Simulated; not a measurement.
# Na3TlC: a trial structure relaxed, part 3 of 4

Where does this trial cell of Na3TlC go when cell and atoms are let free?

DFT PBE, scalar-relativistic, plane waves, PAW. Earlier steps stand in the parts before.

### Step 4. Relaxation on the finer mesh

The end of the coarse run is made exact in the group found at a tolerance of 0.06 Å and reduced to its primitive cell.

input.yaml reads:

```yaml
crystal:
  lattice:
    - [6.5293955329, 0.0, 0.0]
    - [-3.2646977664, 5.6546224028, 0.0]
    - [0.0, 0.0, 6.8662519291]
  atoms:
    - { symbol: Na, position: [0.5, 0.5, 0.7383310538] }
    - { symbol: Na, position: [0.0, 0.5, 0.7383310538] }
    - { symbol: Na, position: [0.5, 0.0, 0.7383310538] }
    - { symbol: Na, position: [0.0, 0.5, 0.2616689462] }
    - { symbol: Na, position: [0.5, 0.5, 0.2616689462] }
    - { symbol: Na, position: [0.5, 0.0, 0.2616689462] }
    - { symbol: Tl, position: [0.0, 0.0, 0.5] }
    - { symbol: Tl, position: [0.0, 0.0, 0.0] }
    - { symbol: C, position: [0.6666666667, 0.3333333333, 0.5] }
    - { symbol: C, position: [0.3333333333, 0.6666666667, 0.5] }
basis:
  ecutwfc: 420
kpoints:
  mp_grid: { grid: [6, 6, 6] }
hamiltonian:
  xc: pbe
scf:
  occupations: { method: gaussian, width: 0.1 }
output:
  forces: true
  stress: true
  eigenvalues: true
relax:
  adjacent_minimum: "off"
  f_tol: 0.01
  max_steps: 80
  cell: { stress_tol: 0.05 }
```

Command:

```
$ dft run input.yaml --threads 1 --pin off --max-ram 2560MiB --backend cpu --events-out ev --progress --plain --runs-dir out
```

Log:

```text
Warning: RAYON_NUM_THREADS=1 ignored (pool sized by the plan → 1); use --threads N
Engine: dft, x86_64-unknown-linux-gnu
Pseudopotentials: kind: paw
Pseudopotential: Na, paw, valence charge 9, recommended cutoff 420 eV (normal), Na.paw
Pseudopotential: Tl, paw, valence charge 13, recommended cutoff 420 eV (normal), Tl.paw
Pseudopotential: C, paw, valence charge 4, recommended cutoff 420 eV (normal), C.paw
Functional definition: PBE
  parameter kappa = 0.804
  parameter beta = 0.06672455060314922
  exchange = pbe_x(kappa = kappa, mu = beta*pi^2/3)
  correlation = pbe_c(beta = beta)
Crystal: 10 atoms, lattice volume = 253.511 Å³
Basis set: ecut = 420 eV, 4919 PW (Γ), exchange–correlation on 90×90×96 points (8 copies of the dense FFT grid, shifted against one another)
Bands: 54, of which v1, the nominal top of the filled ones, is band 44 counted from 1 (43 counted from 0)
Symmetry: 24 space group operations
Space group: P6/mmm (ITA 191), of the structure as read, at distance tolerance 6.3e-5 Å
k-points: 28 of 216
Non-local potential: Na, projectors of the file, l = 0: 3, l = 1: 2, l = 2: 1
Non-local potential: Tl, projectors of the file, l = 0: 2, l = 1: 2, l = 2: 2, l = 3: 1
Non-local potential: C, projectors of the file, l = 0: 2, l = 1: 2, l = 2: 1
PAW form: soft (Blöchl's): semilocal exchange-correlation on the pseudo side does not see the compensation charge
PAW one-centre angular grid: Na, 110 points (default); XC on 64 Gauss nodes
PAW one-centre angular grid: Tl, 590 points (default); XC on 64 Gauss nodes
PAW one-centre angular grid: C, 110 points (default); XC on 64 Gauss nodes
Initial density: superposition of atomic densities (neutral atoms: chi_scale 0, normalization atom), corrected by the library's trained network
Initial wavefunctions: pseudopotential atomic-orbital guess
Functional: x = pbe(κ = 0.804, μ = 0.2195149727645171), c = pbe(β = 0.06672455060314922)
SCF iter   1: F=—  HF=-32300.498724 eV  |F-HF|=—  |Δ(HF+E_count)|=         —  Δρ=4.33e-3  dr2=2.86e-1  ethr=1.77e-3  ⟨swp⟩=7.2  Hψ=5802  notcnv=0
preconditioner: auto → Kerker (q_TF=auto, 2.287 Å⁻¹)  [metal: Δε(μ)=0.009 eV  Ē_g=9.823 eV  σ=0.100 eV  W_gap=0.05  n_scr=58 (ndim 8)  ℏωp=14.7 eV  f_vac=0.000  D(μ)=10.13/eV (n_scr^D=82)]
SCF iter   2: F=—  HF=-32300.467662 eV  |F-HF|=—  |Δ(HF+E_count)|=   3.11e-2  Δρ=2.47e-3  dr2=9.71e-2  ethr=3.25e-4  ⟨swp⟩=1.0  Hψ=1764  notcnv=0  defer=1
SCF iter   3: F=—  HF=-32300.450990 eV  |F-HF|=—  |Δ(HF+E_count)|=   1.67e-2  Δρ=7.71e-4  dr2=6.61e-3  ethr=1.10e-4  ⟨swp⟩=1.9  Hψ=1591  notcnv=0  defer=1
SCF iter   4: F=—  HF=-32300.449696 eV  |F-HF|=—  |Δ(HF+E_count)|=   1.29e-3  Δρ=3.09e-4  dr2=4.26e-4  ethr=7.51e-6  ⟨swp⟩=2.1  Hψ=1728  notcnv=0  defer=1
SCF iter   5: F=—  HF=-32300.449585 eV  |F-HF|=—  |Δ(HF+E_count)|=   1.11e-4  Δρ=1.00e-4  dr2=9.34e-5  ethr=4.85e-7  ⟨swp⟩=2.2  Hψ=2516  notcnv=0  defer=2
SCF iter   6: F=—  HF=-32300.449595 eV  |F-HF|=—  |Δ(HF+E_count)|=   1.03e-5  Δρ=4.06e-5  dr2=1.65e-5  ethr=1.06e-7  ⟨swp⟩=2.0  Hψ=1629  notcnv=0  defer=13
SCF iter   7: F=—  HF=-32300.449591 eV  |F-HF|=—  |Δ(HF+E_count)|=   3.85e-6  Δρ=1.63e-5  dr2=1.41e-6  ethr=1.88e-8  ⟨swp⟩=2.0  Hψ=1745  notcnv=0  defer=13
SCF iter   8: F=—  HF=-32300.449591 eV  |F-HF|=—  |Δ(HF+E_count)|=   1.74e-7  Δρ=5.36e-6  dr2=1.05e-7  ethr=1.60e-9  ⟨swp⟩=3.0  Hψ=2811  notcnv=0  defer=13
SCF iter   9: F=-32300.449591 eV  HF=-32300.449591 eV  |F-HF|=1.74e-9  |Δ(HF+E_count)|=   4.34e-8  Δρ=1.51e-6  dr2=1.09e-8  ethr=1.14e-10  ⟨swp⟩=9.2  Hψ=5550  notcnv=0
SCF 1 converged in 9 iterations: F = -32300.449591 eV  dr2 = 1.09e-8
relax step   1: F+E_penalty+E_count = -32300.44959110 eV  Δ(F+E_penalty+E_count) = +0.000e0 eV  max|allowed force component| = 4.508e-2 eV/Å  Δτ_max = 0.0000 Å  P = +0.049 GPa  Ω = 253.511 Å³  (9 SCF iters, dr2 threshold 1.00e-7 eV, accepted)
Crystal: 10 atoms, lattice volume = 254.925 Å³
Basis set: ecut = 420 eV, 4943 PW (Γ), exchange–correlation on 90×90×96 points (8 copies of the dense FFT grid, shifted against one another)
Initial density: handed on by an earlier stage of this run
Initial wavefunctions: those handed on with the density
iter 1 solved again at ethr=1.63e-4 eV; its pass at ethr=3.10e-3 eV (dr2=1.43e-1 eV) is discarded
SCF iter   1: F=—  HF=-32300.475401 eV  |F-HF|=—  |Δ(HF+E_count)|=         —  Δρ=3.72e-3  dr2=1.46e-1  ethr=1.63e-4  ⟨swp⟩=1.0  Hψ=6207  notcnv=0
preconditioner: auto → Kerker (q_TF=auto, 2.285 Å⁻¹)  [metal: Δε(μ)=0.010 eV  Ē_g=9.774 eV  σ=0.100 eV  W_gap=0.06  n_scr=58 (ndim 8)  ℏωp=14.7 eV  f_vac=0.000  D(μ)=11.26/eV (n_scr^D=84)]
SCF iter   2: F=—  HF=-32300.466313 eV  |F-HF|=—  |Δ(HF+E_count)|=   9.09e-3  Δρ=1.35e-3  dr2=2.43e-2  ethr=1.63e-4  ⟨swp⟩=1.0  Hψ=1512  notcnv=0
SCF iter   3: F=—  HF=-32300.464307 eV  |F-HF|=—  |Δ(HF+E_count)|=   2.01e-3  Δρ=2.64e-4  dr2=7.85e-4  ethr=2.77e-5  ⟨swp⟩=1.0  Hψ=1512  notcnv=0
SCF iter   4: F=—  HF=-32300.464173 eV  |F-HF|=—  |Δ(HF+E_count)|=   1.34e-4  Δρ=9.52e-5  dr2=8.81e-5  ethr=8.92e-7  ⟨swp⟩=2.0  Hψ=1768  notcnv=0
SCF iter   5: F=—  HF=-32300.464166 eV  |F-HF|=—  |Δ(HF+E_count)|=   6.77e-6  Δρ=4.65e-5  dr2=8.46e-6  ethr=1.00e-7  ⟨swp⟩=3.0  Hψ=2739  notcnv=0
SCF iter   6: F=—  HF=-32300.464164 eV  |F-HF|=—  |Δ(HF+E_count)|=   1.69e-6  Δρ=1.59e-5  dr2=1.56e-6  ethr=9.62e-9  ⟨swp⟩=2.0  Hψ=2729  notcnv=0
SCF iter   7: F=-32300.464164 eV  HF=-32300.464164 eV  |F-HF|=7.84e-9  |Δ(HF+E_count)|=   1.02e-7  Δρ=4.70e-6  dr2=1.11e-7  ethr=6.95e-10  ⟨swp⟩=6.0  Hψ=5267  notcnv=0
SCF 2 converged in 7 iterations: F = -32300.464164 eV  dr2 = 1.11e-7
relax step   2: F+E_penalty+E_count = -32300.46416426 eV  Δ(F+E_penalty+E_count) = -1.457e-2 eV  max|allowed force component| = 1.128e-2 eV/Å  Δτ_max = 0.0134 Å  P = +0.120 GPa  Ω = 254.925 Å³  energy of the carried Pulay correction = -4.368e-4 eV  (7 SCF iters, dr2 threshold 6.11e-7 eV, accepted)
Crystal: 10 atoms, lattice volume = 258.355 Å³
Basis set: ecut = 420 eV, 5015 PW (Γ), exchange–correlation on 90×90×96 points (8 copies of the dense FFT grid, shifted against one another)
iter 1 solved again at ethr=2.61e-4 eV; its pass at ethr=3.10e-3 eV (dr2=2.30e-1 eV) is discarded
SCF iter   1: F=—  HF=-32300.495023 eV  |F-HF|=—  |Δ(HF+E_count)|=         —  Δρ=4.97e-3  dr2=2.30e-1  ethr=2.61e-4  ⟨swp⟩=1.0  Hψ=7709  notcnv=0
preconditioner: auto → Kerker (q_TF=auto, 2.280 Å⁻¹)  [metal: Δε(μ)=0.004 eV  Ē_g=9.776 eV  σ=0.100 eV  W_gap=0.02  n_scr=58 (ndim 8)  ℏωp=14.6 eV  f_vac=0.000  D(μ)=11.51/eV (n_scr^D=84)]
SCF iter   2: F=—  HF=-32300.480348 eV  |F-HF|=—  |Δ(HF+E_count)|=   1.47e-2  Δρ=1.74e-3  dr2=3.74e-2  ethr=2.61e-4  ⟨swp⟩=1.0  Hψ=1512  notcnv=0
SCF iter   3: F=—  HF=-32300.477145 eV  |F-HF|=—  |Δ(HF+E_count)|=   3.20e-3  Δρ=4.52e-4  dr2=2.47e-3  ethr=4.25e-5  ⟨swp⟩=1.0  Hψ=1512  notcnv=0
SCF iter   4: F=—  HF=-32300.476678 eV  |F-HF|=—  |Δ(HF+E_count)|=   4.67e-4  Δρ=1.42e-4  dr2=1.64e-4  ethr=2.81e-6  ⟨swp⟩=2.0  Hψ=1704  notcnv=0
SCF iter   5: F=—  HF=-32300.476615 eV  |F-HF|=—  |Δ(HF+E_count)|=   6.33e-5  Δρ=7.11e-5  dr2=1.77e-5  ethr=1.86e-7  ⟨swp⟩=2.4  Hψ=2649  notcnv=0
SCF iter   6: F=—  HF=-32300.476611 eV  |F-HF|=—  |Δ(HF+E_count)|=   4.24e-6  Δρ=2.19e-5  dr2=3.22e-6  ethr=2.01e-8  ⟨swp⟩=2.0  Hψ=2729  notcnv=0
SCF iter   7: F=—  HF=-32300.476611 eV  |F-HF|=—  |Δ(HF+E_count)|=   2.46e-7  Δρ=8.59e-6  dr2=3.54e-7  ethr=3.66e-9  ⟨swp⟩=2.0  Hψ=1736  notcnv=0
SCF iter   8: F=-32300.476611 eV  HF=-32300.476611 eV  |F-HF|=8.05e-9  |Δ(HF+E_count)|=   3.15e-8  Δρ=2.40e-6  dr2=2.23e-8  ethr=2.58e-10  ⟨swp⟩=5.6  Hψ=4991  notcnv=0
SCF 3 converged in 8 iterations: F = -32300.476611 eV  dr2 = 2.23e-8
relax step   3: F+E_penalty+E_count = -32300.47661054 eV  Δ(F+E_penalty+E_count) = -1.245e-2 eV  max|allowed force component| = 1.549e-3 eV/Å  Δτ_max = 0.0098 Å  P = +0.088 GPa  Ω = 258.355 Å³  energy of the carried Pulay correction = -1.486e-3 eV  (8 SCF iters, dr2 threshold 2.27e-7 eV, accepted)
Crystal: 10 atoms, lattice volume = 260.263 Å³
Basis set: ecut = 420 eV, 5123 PW (Γ), exchange–correlation on 90×90×96 points (8 copies of the dense FFT grid, shifted against one another)
iter 1 solved again at ethr=4.03e-6 eV; its pass at ethr=3.10e-3 eV (dr2=3.55e-3 eV) is discarded
SCF iter   1: F=—  HF=-32300.476810 eV  |F-HF|=—  |Δ(HF+E_count)|=         —  Δρ=6.18e-4  dr2=3.58e-3  ethr=4.03e-6  ⟨swp⟩=2.0  Hψ=5668  notcnv=0
preconditioner: auto → Kerker (q_TF=auto, 2.277 Å⁻¹)  [metal: Δε(μ)=0.013 eV  Ē_g=9.750 eV  σ=0.100 eV  W_gap=0.07  n_scr=58 (ndim 8)  ℏωp=14.6 eV  f_vac=0.000  D(μ)=11.63/eV (n_scr^D=84)]
SCF iter   2: F=—  HF=-32300.476542 eV  |F-HF|=—  |Δ(HF+E_count)|=   2.68e-4  Δρ=2.59e-4  dr2=6.41e-4  ethr=4.03e-6  ⟨swp⟩=1.0  Hψ=1512  notcnv=0
SCF iter   3: F=—  HF=-32300.476453 eV  |F-HF|=—  |Δ(HF+E_count)|=   8.87e-5  Δρ=7.27e-5  dr2=5.32e-5  ethr=7.28e-7  ⟨swp⟩=1.0  Hψ=1512  notcnv=0
SCF iter   4: F=—  HF=-32300.476405 eV  |F-HF|=—  |Δ(HF+E_count)|=   4.83e-5  Δρ=2.41e-5  dr2=3.43e-6  ethr=6.04e-8  ⟨swp⟩=2.0  Hψ=1688  notcnv=0
SCF iter   5: F=—  HF=-32300.476391 eV  |F-HF|=—  |Δ(HF+E_count)|=   1.39e-5  Δρ=1.06e-5  dr2=4.53e-7  ethr=3.90e-9  ⟨swp⟩=2.1  Hψ=2611  notcnv=0
SCF iter   6: F=—  HF=-32300.476391 eV  |F-HF|=—  |Δ(HF+E_count)|=   9.15e-8  Δρ=2.78e-6  dr2=4.44e-8  ethr=5.14e-10  ⟨swp⟩=2.0  Hψ=2610  notcnv=0
SCF iter   7: F=-32300.476391 eV  HF=-32300.476391 eV  |F-HF|=6.69e-10  |Δ(HF+E_count)|=   6.64e-9  Δρ=8.53e-7  dr2=5.45e-9  ethr=3.73e-11  ⟨swp⟩=4.5  Hψ=4521  notcnv=0
SCF 4 converged in 7 iterations: F = -32300.476391 eV  dr2 = 5.45e-9
relax step   4: F+E_penalty+E_count = -32300.47639118 eV  Δ(F+E_penalty+E_count) = +2.194e-4 eV  max|allowed force component| = 7.182e-3 eV/Å  Δτ_max = 0.0079 Å  P = +0.003 GPa  Ω = 260.263 Å³  energy of the carried Pulay correction = -2.064e-3 eV  (7 SCF iters, dr2 threshold 3.28e-8 eV, accepted)
Basis set: ecut = 420 eV, 5123 PW (Γ), exchange–correlation on 90×90×90 points (8 copies of the dense FFT grid, shifted against one another)
Initial wavefunctions: pseudopotential atomic-orbital guess (no wavefunctions were taken with the density)
iter 1 solved again at ethr=8.57e-8 eV; its pass at ethr=3.10e-3 eV (dr2=7.54e-5 eV) is discarded
SCF iter   1: F=—  HF=-32300.471743 eV  |F-HF|=—  |Δ(HF+E_count)|=         —  Δρ=4.01e-4  dr2=3.55e-5  ethr=8.57e-8  ⟨swp⟩=3.5  Hψ=9823  notcnv=0
preconditioner: auto → Kerker (q_TF=auto, 2.277 Å⁻¹)  [metal: Δε(μ)=0.002 eV  Ē_g=9.732 eV  σ=0.100 eV  W_gap=0.01  n_scr=58 (ndim 8)  ℏωp=14.6 eV  f_vac=0.000  D(μ)=11.60/eV (n_scr^D=84)]
SCF iter   2: F=—  HF=-32300.477309 eV  |F-HF|=—  |Δ(HF+E_count)|=   5.57e-3  Δρ=2.01e-4  dr2=2.88e-6  ethr=4.03e-8  ⟨swp⟩=2.0  Hψ=1807  notcnv=0
SCF iter   3: F=—  HF=-32300.478774 eV  |F-HF|=—  |Δ(HF+E_count)|=   1.47e-3  Δρ=7.30e-5  dr2=6.12e-7  ethr=3.27e-9  ⟨swp⟩=2.0  Hψ=2578  notcnv=0
SCF iter   4: F=—  HF=-32300.479001 eV  |F-HF|=—  |Δ(HF+E_count)|=   2.26e-4  Δρ=2.76e-6  dr2=5.01e-8  ethr=6.96e-10  ⟨swp⟩=2.0  Hψ=2786  notcnv=0
SCF iter   5: F=—  HF=-32300.479001 eV  |F-HF|=—  |Δ(HF+E_count)|=   5.54e-9  Δρ=7.89e-7  dr2=5.81e-9  ethr=5.69e-11  ⟨swp⟩=2.0  Hψ=1577  notcnv=0
SCF iter   6: F=—  HF=-32300.479001 eV  |F-HF|=—  |Δ(HF+E_count)|=  3.57e-10  Δρ=6.09e-7  dr2=3.76e-9  ethr=6.61e-12  ⟨swp⟩=2.0  Hψ=2563  notcnv=0
SCF iter   7: F=—  HF=-32300.479001 eV  |F-HF|=—  |Δ(HF+E_count)|=  3.71e-10  Δρ=3.30e-7  dr2=1.29e-9  ethr=4.28e-12  ⟨swp⟩=1.0  Hψ=1512  notcnv=0
SCF iter   8: F=-32300.479001 eV  HF=-32300.479001 eV  |F-HF|=6.55e-11  |Δ(HF+E_count)|=  8.73e-11  Δρ=1.01e-7  dr2=9.39e-11  ethr=1.00e-12  ⟨swp⟩=3.2  Hψ=4653  notcnv=0
SCF 5 converged in 8 iterations: F = -32300.479001 eV  dr2 = 9.39e-11
relax step   5: F+E_penalty+E_count = -32300.47900062 eV  Δ(F+E_penalty+E_count) = -2.609e-3 eV  max|allowed force component| = 7.063e-3 eV/Å  Δτ_max = 0.0000 Å  P = +0.014 GPa  Ω = 260.263 Å³  stress off target by 2.56e-2 GPa  SCF on the basis re-selected at this cell (its energy is not comparable with the rows above)  (8 SCF iters)
basis re-selected at this cell: Δ(F+E_penalty+E_count) = -2.609e-3 eV, ΔP = +0.011 GPa vs the last step (what re-selecting the basis moved, of the pressure what is left beyond the Pulay correction that the steps carried, after the strain that the cell walked since its last selection, with what the two solves' SCF thresholds leave and, on support functions, any second-order correction that the steps lacked; it is no measure of the basis error at this ecutwfc). The dense FFT grid was sized anew with the basis: this SCF ran on 45×45×45 points, the steps before it on 45×45×48, so part of this shift can come from that change (see relax.cell in the input reference). This SCF's stress stands 2.56e-2 GPa from its target on what of the cell is left free (relax.cell.stress_tol is 5.00e-2 GPa) and its largest allowed force component is 7.06e-3 eV/Å (relax.f_tol is 1.00e-2 eV/Å): within both
SCF converged after 8 iterations
Free energy (F): -32300.479001 eV
Harris-Foulkes:  -32300.479001 eV  (|F-HF|=6.55e-11)
Internal energy: -32300.421044 eV  (E = F + TS)
E sigma→0 (E₀):  -32300.450023 eV
Entropy (-TS):   -0.057956 eV (-5.796 meV/atom)
Fermi energy:    3.972503 eV
--- Per-component energies (eV) ---
  E_band       = -1424.198074
  E_kinetic    = 1548.561523
  E_local      = -10608.935520  (includes V_loc(G=0)·N_el)
  E_nonlocal   = 1381.673278
  E_hartree    = 3870.380141
  E_xc         = -783.698345
  E_vxc        = -693.383127  (∫ρ·V_xc dr)
  E_paw        = -22102.214469  (= ΣΔE_a)
  E_vpaw       = -792.874369  (= ΣTr[D̂ρ^β])
  E_aug_tail   = -0.000155  (compensation charges beyond the density's cutoff)
  E_ewald      = -5606.187498
  E_smearing   = -0.057956  (= −TS)
  E_closure    = -0.000000  (closes the sum)
  Σ components = -32300.479001   (vs F -32300.479001, Δ=0.00e0)
--- Forces (eV/Å), atoms counted from 1 ---
  atom   1  Na     0.00000000     0.00000000     0.00706261
  atom   2  Na    -0.00000000     0.00000000     0.00706261
  atom   3  Na     0.00000000     0.00000000     0.00706261
  atom   4  Na     0.00000000     0.00000000    -0.00706261
  atom   5  Na    -0.00000000     0.00000000    -0.00706261
  atom   6  Na     0.00000000     0.00000000    -0.00706261
  atom   7  Tl    -0.00000000    -0.00000000     0.00000000
  atom   8  Tl     0.00000000    -0.00000000     0.00000000
  atom   9  C      0.00000000     0.00000000     0.00000000
  atom  10  C     -0.00000000    -0.00000000     0.00000000
  max |Σ_I F_I| component: 1.04e-17 eV/Å
--- Stress (GPa, compression-positive) ---
        0.025581      -0.000000       0.000000
       -0.000000       0.025581       0.000000
        0.000000       0.000000      -0.008693
  P = ⅓ Tr σ = 0.0142 GPa (0.142 kbar)
--- Band table (eV; the first three rows and the last of 28) ---
  k-point 0: bands = ["-47.8277", "-47.8235", "-47.8233", "-47.8233", "-47.8193", "-47.8193", "-19.8076", "-19.7938", "-19.7938", "-19.7914", "-19.7914", "-19.7847", "-19.7847", "-19.7754", "-19.7607", "-19.7587", "-19.7539", "-19.7295", "-19.7208", "-19.7208", "-19.6938", "-19.6938", "-19.6853", "-19.6853", "-7.8694", "-7.7251", "-7.7251", "-7.7136", "-7.7136", "-7.3505", "-7.3505", "-7.3061", "-7.3061", "-7.1933", "-4.6738", "-4.0465", "-2.8841", "-0.4599", "2.1472", "2.9796", "2.9796", "3.0072", "3.0072", "3.7202", "3.8279", "4.1114", "4.6625", "4.6625", "6.5340", "6.9352", "6.9352", "7.0258", "7.0258", "8.6340"]
  k-point 1: bands = ["-47.8276", "-47.8237", "-47.8232", "-47.8232", "-47.8194", "-47.8194", "-19.8040", "-19.7934", "-19.7934", "-19.7881", "-19.7881", "-19.7851", "-19.7851", "-19.7748", "-19.7604", "-19.7592", "-19.7542", "-19.7332", "-19.7242", "-19.7242", "-19.6935", "-19.6935", "-19.6856", "-19.6856", "-7.8329", "-7.7249", "-7.7249", "-7.7042", "-7.7042", "-7.3507", "-7.3507", "-7.3169", "-7.3169", "-7.2270", "-4.6616", "-4.0461", "-2.8246", "-0.8349", "2.4572", "3.0211", "3.0211", "3.0476", "3.0476", "3.6704", "3.7152", "4.5828", "4.5828", "4.6658", "6.6719", "6.6719", "6.7107", "6.9151", "6.9151", "8.8446"]
  k-point 2: bands = ["-47.8272", "-47.8240", "-47.8228", "-47.8228", "-47.8197", "-47.8197", "-19.7954", "-19.7924", "-19.7924", "-19.7861", "-19.7861", "-19.7802", "-19.7802", "-19.7736", "-19.7604", "-19.7597", "-19.7550", "-19.7419", "-19.7321", "-19.7321", "-19.6929", "-19.6929", "-19.6863", "-19.6863", "-7.7427", "-7.7245", "-7.7245", "-7.6837", "-7.6837", "-7.3511", "-7.3511", "-7.3403", "-7.3403", "-7.3113", "-4.6367", "-4.0452", "-2.6494", "-1.4667", "2.5406", "3.0497", "3.0497", "3.2163", "3.2163", "3.5798", "4.3784", "4.3784", "4.4955", "5.4588", "6.3499", "6.3499", "6.7198", "6.7198", "7.1109", "7.7146"]
  k-point 27: bands = ["-47.8248", "-47.8248", "-47.8226", "-47.8221", "-47.8221", "-47.8199", "-19.7881", "-19.7832", "-19.7829", "-19.7829", "-19.7758", "-19.7758", "-19.7749", "-19.7711", "-19.7711", "-19.7424", "-19.7424", "-19.7373", "-19.7321", "-19.7321", "-19.7239", "-19.7239", "-19.6965", "-19.6903", "-7.7236", "-7.7236", "-7.6793", "-7.6730", "-7.6730", "-7.3692", "-7.3539", "-7.3539", "-7.3516", "-7.3516", "-4.3009", "-4.3009", "-2.3771", "-2.0813", "2.3331", "2.3331", "3.0208", "3.0208", "3.2342", "4.2611", "4.2611", "4.3793", "5.9628", "5.9628", "6.4546", "6.4666", "7.0320", "7.0320", "7.1987", "8.6995"]
--- Relaxed structure (4 steps of the walk, 4 accepted, 1 SCFs on fresh bases) ---
  F+E_penalty+E_count = -32300.47900062 eV   max|allowed force component| = 7.063e-3 eV/Å   (the final SCF, on the basis selected at the relaxed cell)
  cell:  # Å, volume = 260.2633 Å³
    - [6.709075938105633, -2.966188147042226e-11, 0.0]
    - [-3.3545379690271284, 5.810230198333223, 0.0]
    - [0.0, 0.0, 6.676624438390839]
  atoms:
    - { symbol: Na, position: [0.5, 0.5000000000000001, 0.7338055131310209] }
    - { symbol: Na, position: [-2.7755575615628914e-17, 0.5, 0.7338055131310209] }
    - { symbol: Na, position: [0.5, 0.0, 0.7338055131310209] }
    - { symbol: Na, position: [-2.7755575615628914e-17, 0.5, 0.266194486868979] }
    - { symbol: Na, position: [0.5, 0.5000000000000001, 0.266194486868979] }
    - { symbol: Na, position: [0.5, 0.0, 0.266194486868979] }
    - { symbol: Tl, position: [-1.7054070553915433e-35, 2.2706260555336497e-36, 0.5] }
    - { symbol: Tl, position: [-1.781458607625715e-35, -9.082504222573783e-36, 5.0528978368091643e-20] }
    - { symbol: C, position: [0.6666666666666667, 0.33333333333333337, 0.5] }
    - { symbol: C, position: [0.33333333333333337, 0.6666666666666669, 0.5] }
```

Run time: 95 s. Hardware: 1 thread of AMD EPYC 7R13 (Zen 3), shared host; peak memory 0.68 GiB.

Relaxation path:

| step | energy from step 1 (eV/cell) | largest force component (eV/Å) | pressure (GPa) | volume (Å³) |
| --- | --- | --- | --- | --- |
| 1 | 0.0000 | 0.0451 | 0.05 | 253.51 |
| 2 | -0.0146 | 0.0113 | 0.12 | 254.93 |
| 3 | -0.0270 | 0.0015 | 0.09 | 258.36 |
| 4 | -0.0268 | 0.0072 | 0.00 | 260.26 |
| 5 | -0.0294 | 0.0071 | 0.01 | 260.26 |

Step 1 is the start. Step 5 repeats the geometry before it on a plane-wave basis chosen anew for that cell, so its energy need not be comparable with the rows above.

|  | before | after | change |
| --- | --- | --- | --- |
| a (Å) | 6.529 | 6.709 | +2.8 % |
| b (Å) | 6.529 | 6.709 | +2.8 % |
| c (Å) | 6.866 | 6.677 | -2.8 % |
| volume (Å³/atom) | 25.35 | 26.03 | +2.7 % |
| shortest distance (Å) | 2.496 | 2.488 | -0.3 % |
| space group (0.01 Å) | P6/mmm | P6/mmm | same |

Forces and stress were held to the start's 24 operations: a distortion of lower symmetry was not tested.

[end of part 3 of 4]
